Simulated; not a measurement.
# NaScSe2: LAPW beside PAW, part 2 of 2

The same cell of NaScSe2 is computed with LAPW, all electrons, PAW on the default files and all-electron PAW on datasets made for the crystal, to set the results side by side.

DFT PBE; a database cell (COD). «Crystal datasets» are all-electron PAW datasets made for this crystal. The steps go on from the part before.

## Step 4: All-electron PAW on datasets made for the crystal

Contents of input.yaml:

```yaml
crystal:
  lattice:
    - [1.9595499654, 1.1313467, 6.90267]
    - [-1.9595499654, 1.1313467, 6.90267]
    - [0.0, -2.2626934, 6.90267]
  atoms:
    - { symbol: Na, position: [0.0, 0.0, 0.0] }
    - { symbol: Sc, position: [0.5, 0.5, 0.5] }
    - { symbol: Se, position: [0.23958, 0.23958, 0.23958] }
    - { symbol: Se, position: [0.76042, 0.76042, 0.76042] }
kpoints:
  mp_grid: { grid: [9, 9, 9] }
  band_path:
    path:
      - [0.0, 0.0, 0.0]
      - [0.5, 0.5, 0.5]
      - [0.8154245556, 0.1845754444, 0.5]
      - [0.5, -0.1845754444, 0.1845754444]
      - [0.5, 0.0, 0.0]
      - [0.0, 0.0, 0.0]
      - [0.3422877222, -0.3422877222, 0.0]
      - [0.6577122778, 0.0, 0.3422877222]
      - [0.5, 0.0, 0.5]
    npoints: 8
scf:
  occupations: { method: fermi_dirac, width: 0.02 }
hamiltonian:
  xc: pbe
  pseudopotentials: { kind: all_electron, datasets: crystal }
output:
  forces: true
  stress: true
  eigenvalues: true
  efg: { contact_densities: true }
```

The log of the run:

```text
basis.fft_grid_basis auto: the FFT boxes are laid along the combinations [[1, 0, -1], [0, 1, -1], [0, 0, 1]] of the cell's own vectors, 3.919, 3.919 and 7.264 Å long. The dense box has 24×24×45 points. Along the cell's own vectors, as sized, it would have 45×45×45, 3.52 times as many. Of the 12 symmetry operations that the crystal satisfies within crystal.symmetry.tolerance (time reversal apart; of a slab, those that keep its plane) the dense box along the cell's own vectors carries 12, and the one as laid loses 8 of those. basis.fft_grid_basis: typed keeps the cell's own vectors: state it where this run's energies or levels are differenced outside the engine with another run's, or held beside a run that keeps those vectors.
hamiltonian.pseudopotentials.datasets: crystal makes datasets for this crystal and solves the spheres of its atoms anew in each pass: cutoff 320.0 eV, the density's 1280.0 eV; for an error of 0.50 meV an atom under PBE, 2.0 meV for the cell; an energy difference from a run of another recipe may be off by several times the error for the cell, under r2SCAN by more, where some 0.1 meV an atom stays at smaller errors; Na in spheres of 1.376 Å, 9 of its electrons in bands; Sc in spheres of 1.344 Å, 11 of its electrons in bands; Se in spheres of 1.376 Å, 16 of its electrons in bands
Engine: dft
Pseudopotentials: kind: all_electron
Pseudopotential: Na, paw, valence charge 9, recommended cutoff 320 eV (normal), Koelling and Harmon's equation, gaussian nucleus
Pseudopotential: Sc, paw, valence charge 11, recommended cutoff 320 eV (normal), Koelling and Harmon's equation, gaussian nucleus
Pseudopotential: Se, paw, valence charge 16, recommended cutoff 320 eV (normal), Koelling and Harmon's equation, gaussian nucleus
Functional definition: PBE
  parameter kappa = 0.804
  parameter beta = 0.06672455060314922
  exchange = pbe_x(kappa = kappa, mu = beta*pi^2/3)
  correlation = pbe_c(beta = beta)
Crystal: 4 atoms, lattice volume = 91.816 Å³
Basis set: ecut = 320 eV, 1203 PW (Γ), FFT grids on a1−a3, a2−a3, a3, exchange–correlation on 48×48×90 points (8 copies of the dense FFT grid, shifted against one another)
Bands: 32, of which v1, the nominal top of the filled ones, is band 26 counted from 1 (25 counted from 0)
Symmetry: 12 space group operations
Space group: R-3m (ITA 166), of the structure as read, at distance tolerance 4.5e-5 Å
k-points: 85 of 729
Non-local potential: Na, projectors of the file, l = 0: 2, l = 1: 2
Non-local potential: Sc, projectors of the file, l = 0: 2, l = 1: 2, l = 2: 2
Non-local potential: Se, projectors of the file, l = 0: 1, l = 1: 1, l = 2: 3
PAW form: soft (Blöchl's): semilocal exchange-correlation on the pseudo side does not see the compensation charge
PAW one-centre angular grid: Na, 110 points (default); XC on its mesh's 2019 points in the sphere
PAW one-centre angular grid: Sc, 590 points (default); XC on its mesh's 1949 points in the sphere
PAW one-centre angular grid: Se, 590 points (default); XC on its mesh's 1903 points in the sphere
Initial density: superposition of atomic densities (neutral atoms: chi_scale 0, normalization atom)
Initial wavefunctions: pseudopotential atomic-orbital guess
Functional: x = pbe(κ = 0.804, μ = 0.2195149727645171), c = pbe(β = 0.06672455060314922)
iter 1 solved again at ethr=4.51e-3 eV; its pass at ethr=1.00e-1 eV (dr2=2.35e0 eV) is discarded
SCF iter   1: F=—  HF=-157473.872576 eV  |F-HF|=—  |Δ(HF+E_count)|=         —  Δρ=3.60e-2  dr2=2.26e0  ethr=4.51e-3  ⟨swp⟩=5.5  Hψ=13384  notcnv=0
preconditioner: auto → Resta (q_TF=auto, 2.482 Å⁻¹)  ε∞=4.2  [insulator: Δε(μ)=2.136 eV  Ē_g=8.707 eV  σ=0.020 eV  W_gap=1.00  n_scr=28 (ndim 8)  ℏωp=15.5 eV  f_vac=0.000  D(μ)=0.00/eV (n_scr^D=0)  ε∞_Penn≈4.2]
SCF iter   2: F=—  HF=-157473.374320 eV  |F-HF|=—  |Δ(HF+E_count)|=   4.98e-1  Δρ=1.55e-2  dr2=4.10e-1  ethr=4.35e-3  ⟨swp⟩=4.4  Hψ=6740  notcnv=0  defer=2
SCF iter   3: F=—  HF=-157473.311647 eV  |F-HF|=—  |Δ(HF+E_count)|=   6.27e-2  Δρ=6.93e-3  dr2=6.83e-2  ethr=7.89e-4  ⟨swp⟩=3.9  Hψ=6946  notcnv=0  defer=12
SCF iter   4: F=—  HF=-157473.312064 eV  |F-HF|=—  |Δ(HF+E_count)|=   4.17e-4  Δρ=2.93e-3  dr2=1.24e-2  ethr=1.31e-4  ⟨swp⟩=4.5  Hψ=6980  notcnv=0  defer=15
SCF iter   5: F=—  HF=-157473.316592 eV  |F-HF|=—  |Δ(HF+E_count)|=   4.53e-3  Δρ=8.85e-4  dr2=1.28e-3  ethr=2.38e-5  ⟨swp⟩=3.7  Hψ=7186  notcnv=0  defer=14
SCF iter   6: F=—  HF=-157473.316765 eV  |F-HF|=—  |Δ(HF+E_count)|=   1.73e-4  Δρ=3.47e-4  dr2=1.59e-4  ethr=2.47e-6  ⟨swp⟩=3.0  Hψ=5429  notcnv=0  defer=3
iter 7 solved again at ethr=2.08e-8 eV; its pass at ethr=3.07e-7 eV (dr2=1.08e-5 eV) is discarded
SCF iter   7: F=—  HF=-157473.316746 eV  |F-HF|=—  |Δ(HF+E_count)|=   1.95e-5  Δρ=1.14e-4  dr2=1.08e-5  ethr=2.08e-8  ⟨swp⟩=3.3  Hψ=11686  notcnv=0  defer=1
SCF iter   8: F=—  HF=-157473.316820 eV  |F-HF|=—  |Δ(HF+E_count)|=   7.44e-5  Δρ=3.57e-5  dr2=1.72e-6  ethr=2.08e-8  ⟨swp⟩=3.0  Hψ=5953  notcnv=0
SCF iter   9: F=—  HF=-157473.316820 eV  |F-HF|=—  |Δ(HF+E_count)|=   2.06e-7  Δρ=1.43e-5  dr2=3.07e-7  ethr=3.31e-9  ⟨swp⟩=3.0  Hψ=5793  notcnv=0
SCF iter  10: F=-157473.316820 eV  HF=-157473.316820 eV  |F-HF|=1.22e-9  |Δ(HF+E_count)|=   1.61e-7  Δρ=3.35e-6  dr2=1.79e-8  ethr=5.91e-10  ⟨swp⟩=3.0  Hψ=5642  notcnv=0
SCF 1 converged in 10 iterations: F = -157473.316824 eV  dr2 = 1.79e-8
  Residual-converged pass: ⟨swp⟩=4.0  Hψ=7554  notcnv=0  max |occ|·‖R‖ = 6.7e-6 eV (tolerance 6.7e-6 eV)  dr2=1.90e-8  dr2_onsite=4.16e-8  max |Δocc| = 5.2e-19
NSCF: frozen V_eff on 65 k-points
SCF converged after 10 iterations
Free energy (F): -157473.316824 eV
Harris-Foulkes:  -157473.316824 eV  (|F-HF|=1.22e-9)
Internal energy: -157473.316824 eV  (E = F + TS)
E sigma→0 (E₀):  -157473.316824 eV
Past the cutoff: the bands carry plane waves up to 1.75 times it, of which those up to 1.5 times it add -0.000416 eV an atom, each by itself; the spheres take 0.000329 eV an atom off the energy for waves past 1.75 times it
By the cutoff:   a pressure is off by up to 0.007 GPa (1.2 times the spheres' own share and the shells' term, over an atom's volume, and 0.004 GPa: a bound that held against runs at twice the plane waves)
Past the cutoffs: a stress includes 0.0012 GPa for waves and charges beyond them, in addition to the slope of what the spheres take
In the spheres:  the bands' charges fall short by 6.8e-7 e at most (sound up to 1e-3)
Fermi energy:    8.215999 eV
--- Per-component energies (eV) ---
  The terms above E_closure are by the made datasets' own strengths, without shells solved beside the bands.
--- Forces (eV/Å), atoms counted from 1 ---
  atom   1  Na    -0.00000000     0.00000000     0.00000000
  atom   2  Sc     0.00000000     0.00000000     0.00000000
  atom   3  Se     0.00000000     0.00000000     0.06158848
  atom   4  Se    -0.00000000    -0.00000000    -0.06158848
  max |Σ_I F_I| component: 1.73e-18 eV/Å
--- Stress (GPa, compression-positive) ---
        0.994595       0.000000      -0.000000
        0.000000       0.994595       0.000000
       -0.000000       0.000000       1.049991
  P = ⅓ Tr σ = 1.0131 GPa (10.131 kbar)
--- PAW observables at the nuclei: V_zz in 10²¹ V/m², potentials from the cell's mean, atoms counted from 1 ---
  atom   1  Na V_zz =    -0.264603   η = 0.0000   by run symmetry: allowed
            electrostatic potential = -979.123807 V   contact ρ = 5907.394633 e/Å³
  atom   2  Sc V_zz =    -0.040575   η = 0.0000   by run symmetry: allowed
            electrostatic potential = -2366.083341 V   contact ρ = 48602.461470 e/Å³
  atom   3  Se V_zz =    -0.161866   η = 0.0000   by run symmetry: allowed
            electrostatic potential = -4709.555410 V   contact ρ = 262942.169090 e/Å³
  atom   4  Se V_zz =    -0.161866   η = 0.0000   by run symmetry: allowed
            electrostatic potential = -4709.555410 V   contact ρ = 262942.169090 e/Å³
--- Band table (eV; the first three rows and the last of 85) ---
  k-point 0: bands = ["-43.7260", "-41.9613", "-38.8160", "-38.8160", "-38.8159", "-38.8159", "-38.8101", "-38.8101", "-38.8100", "-38.8099", "-38.8098", "-38.8098", "-20.5764", "-20.5353", "-20.5353", "-15.6444", "-15.6443", "-15.6443", "-5.0326", "-4.1687", "3.5284", "5.8388", "5.8388", "7.1378", "7.5775", "7.5775", "9.5121", "9.5121", "9.7322"]
  k-point 1: bands = ["-43.7259", "-41.9609", "-38.8160", "-38.8159", "-38.8159", "-38.8159", "-38.8101", "-38.8101", "-38.8100", "-38.8099", "-38.8098", "-38.8098", "-20.5747", "-20.5426", "-20.5369", "-15.6466", "-15.6448", "-15.6439", "-4.9469", "-4.1524", "3.6677", "5.5243", "5.8542", "6.8331", "7.2194", "7.3392", "9.5234", "9.7425", "9.8389"]
  k-point 2: bands = ["-43.7257", "-41.9599", "-38.8160", "-38.8159", "-38.8158", "-38.8156", "-38.8102", "-38.8100", "-38.8100", "-38.8099", "-38.8098", "-38.8097", "-20.5707", "-20.5609", "-20.5409", "-15.6525", "-15.6461", "-15.6424", "-4.7171", "-4.1103", "4.0428", "4.9889", "5.6044", "5.8830", "6.9091", "7.0200", "9.3799", "10.1010", "10.1169"]
  k-point 84: bands = ["-43.7259", "-41.9609", "-38.8160", "-38.8159", "-38.8159", "-38.8159", "-38.8101", "-38.8101", "-38.8100", "-38.8099", "-38.8098", "-38.8098", "-20.5747", "-20.5426", "-20.5369", "-15.6466", "-15.6448", "-15.6440", "-4.8372", "-4.2985", "4.4480", "5.0898", "5.8958", "6.2861", "6.8187", "7.2520", "9.4966", "9.7366", "10.1339"]
```

It took 56 s on 1 thread, shared host.

In short: pressure 1.01 GPa; gap 1.27 eV, indirect from Γ to F; largest force 0.062 eV/Å; Vzz Na1 -0.26 (η = 0.00), Sc2 -0.04 (η = 0.00), Se3 -0.16 (η = 0.00) (10²¹ V/m²).

| atom | contact density (e/Å³) |
| --- | --- |
| Na1 | 5907.395 |
| Sc2 | 48602.46 |
| Se3 | 262942.2 |

## Step 5: The methods compared

Highest filled and lowest empty level at the labelled points (eV from each run's valence-band top):

| point | LAPW top | LAPW bottom | PAW top | PAW bottom | crystal datasets top | crystal datasets bottom |
| --- | --- | --- | --- | --- | --- | --- |
| Γ | 0.00 | 1.93 | 0.00 | 1.93 | 0.00 | 1.93 |
| T | -0.10 | 1.94 | -0.10 | 1.94 | -0.10 | 1.94 |
| H2 | -1.58 | 2.23 | -1.58 | 2.23 | -1.58 | 2.23 |
| H0 | -1.58 | 2.23 | -1.58 | 2.23 | -1.58 | 2.23 |
| L | -1.17 | 1.55 | -1.17 | 1.55 | -1.17 | 1.55 |
| Γ | 0.00 | 1.93 | 0.00 | 1.93 | 0.00 | 1.93 |
| S0 | -1.61 | 2.25 | -1.61 | 2.25 | -1.61 | 2.25 |
| S2 | -1.61 | 2.25 | -1.61 | 2.25 | -1.61 | 2.25 |
| F | -1.27 | 1.27 | -1.27 | 1.27 | -1.27 | 1.27 |

| method | pressure (GPa) | gap (eV) | largest force (eV/Å) | Vzz Na1 (10²¹ V/m²) | Vzz Sc2 (10²¹ V/m²) | Vzz Se3 (10²¹ V/m²) | SCF cycles, all passes |
| --- | --- | --- | --- | --- | --- | --- | --- |
| LAPW | 1.01 | 1.27 | 0.061 | – | – | – | 10 |
| PAW | 1.00 | 1.27 | 0.062 | -0.26 | -0.05 | -0.15 | 6 |
| crystal datasets | 1.01 | 1.27 | 0.062 | -0.26 | -0.04 | -0.16 | 10 |

## Step 6: Results

What follows sums up all 2 parts.

| quantity | value |
| --- | --- |
| pressure | LAPW 1.01, PAW 1.00, crystal datasets 1.01 GPa |
| gap (LAPW) | 1.27 eV, indirect from Γ to F |
| largest force | LAPW 0.061, PAW 0.062, crystal datasets 0.062 eV/Å |
| Bader charges (PAW) | Na1 +0.84, Sc2 +1.73, Se3 -1.29 e |

In words: The pressure of 1.0 GPa pushes the cell to expand, with the atoms held in place. The gap is 1.27 eV, indirect from Γ to F. It is the Kohn-Sham gap of a semilocal functional, which mostly lies below the gap found in experiment. The top eV of the valence band is mostly Se 4p (92 % of the projected weight). The projection holds only the free atom's occupied shells (Na 3s, Sc 4s, Sc 3d, Se 4s, Se 4p in this range). The field gradient at Na1, the largest by crystal datasets, is -0.26 by PAW and -0.26 by crystal datasets (10²¹ V/m²), within 5 %. PAW lies -0.01 GPa from LAPW in pressure and less than 0.01 eV in the gap. The forces differ by at most 1 meV/Å in a component, on a largest force of 0.061 eV/Å. LAPW took about 2 times as long as PAW (84 s against 43 s, on a shared host and with the outputs that each input asks for).
